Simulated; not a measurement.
# CaMg (P-6m2): scan of one input key

Aim: a scan of one input key, for CaMg (P-6m2), run from a script.

All numbers are computed with an electronic-structure code, driven from Python. Level of theory: DFT r2SCAN, plane waves, PAW.

**1. The system**

The structure is hexagonal, space group P-6m2 (No. 187). Conventional cell: a = 3.668 Å, b = 3.668 Å, c = 5.622 Å, α = 90.00°, β = 90.00°, γ = 120.00°. Ca (site symmetry -6m2) is surrounded by 6 Mg at 3.52 Å and 6 Ca at 3.67 Å. Mg (site symmetry -6m2) is surrounded by 6 Ca at 3.52 Å and 6 Mg at 3.67 Å.

No structure file is read: the coordinates are typed or built in the script.

**2. The script**

File camg.py:

```python
import dft as az
import numpy as np

vectors = np.array([
    [3.66812, 0.0, 0.0],
    [-1.83406, 3.17668, 0.0],
    [0.0, 0.0, 5.6223],
])
camg = (
    az.Lattice.of(vectors)
    .atom("Ca", (0.0, 0.0, 0.5))
    .atom("Mg", (2 / 3, 1 / 3, 0.0))
)

calc = camg.calculation()
calc = calc.functional(az.Functional.R2SCAN)
calc = calc.kpoints(9, 9, 5)
calc = calc.occupations("fermi_dirac", width=0.1).band_table()
typed = calc.input()
rows = []
for value in [4, 6, 9]:
    edited = typed.set(az.key.basis.ecutrho_ratio, value)
    data = az.Session.from_dict(edited).plan().execute().report
    rows.append((value, data["free_energy_ev"], data["n_iterations"], len(data["eigenvalues_ev"][0]) if "eigenvalues_ev" in data else 0))
print(" density ratio            F eV      iterations    bands listed")
for row in rows:
    print(f"{str(row[0]):>14s}  {row[1]:14.5f}  {row[2]:14d}  {row[3]:14d}")
print(edited.to_yaml())
```

**3. Running it**

Started as:

```console
$ python camg.py
```

Log:

```text
DeckWarning: basis.ecutwfc = 500 eV, auto-derived from the records' recommended cutoffs: set by Ca (their level for a meta-GGA)
 density ratio            F eV      iterations    bands listed
             4     -3747.92150               7              14
             6     -3747.92153               7              14
             9     -3747.92154               7              14
crystal:
  lattice:
    - [3.66812, 0.0, 0.0]
    - [-1.83406, 3.17668, 0.0]
    - [0.0, 0.0, 5.6223]
  atoms:
    - { symbol: Ca, position: [0.0, 0.0, 0.5] }
    - { symbol: Mg, position: [0.6666666666666666, 0.3333333333333333, 0.0] }
kpoints:
  mp_grid:
    grid: [9, 9, 5]
hamiltonian:
  xc: r2scan
scf:
  occupations:
    method: fermi_dirac
    width: 0.1
output:
  eigenvalues: true
basis:
  ecutrho_ratio: 9
```

(Warnings from the package without file and line, repeats left out.)

Wall time 28 s (1 thread of Arm Neoverse V1, shared host); peak memory 0.79 GiB.

**4. What each run gave**

From the records of these 3 runs:

| run | basis.ecutrho_ratio | energy from run 3 (meV/atom) | SCF cycles | CPU time (s) |
| --- | --- | --- | --- | --- |
| 1 | 4 | 0.02 | 7 | 7.8 |
| 2 | 6 | 0.01 | 7 | 8.6 |
| 3 | 9 | 0.00 | 7 | 10 |

Energies are free energies F = E - TS of the smeared occupations. 

**5. Results**

| quantity | value |
| --- | --- |
| runs compared | 3 |
| last run but one, from the last | +0.01 meV/atom |
| within 5 meV/atom of the last run from | 4 |

From basis.ecutrho_ratio 4 on, the energy stays within 1 meV/atom of the last run. The mesh is modest for a metal, so energies can be off by several to tens of meV an atom and pressures by half a GPa or more; differences at equal mesh fare better. This cell is a computed structure, which may not be the phase found in nature.
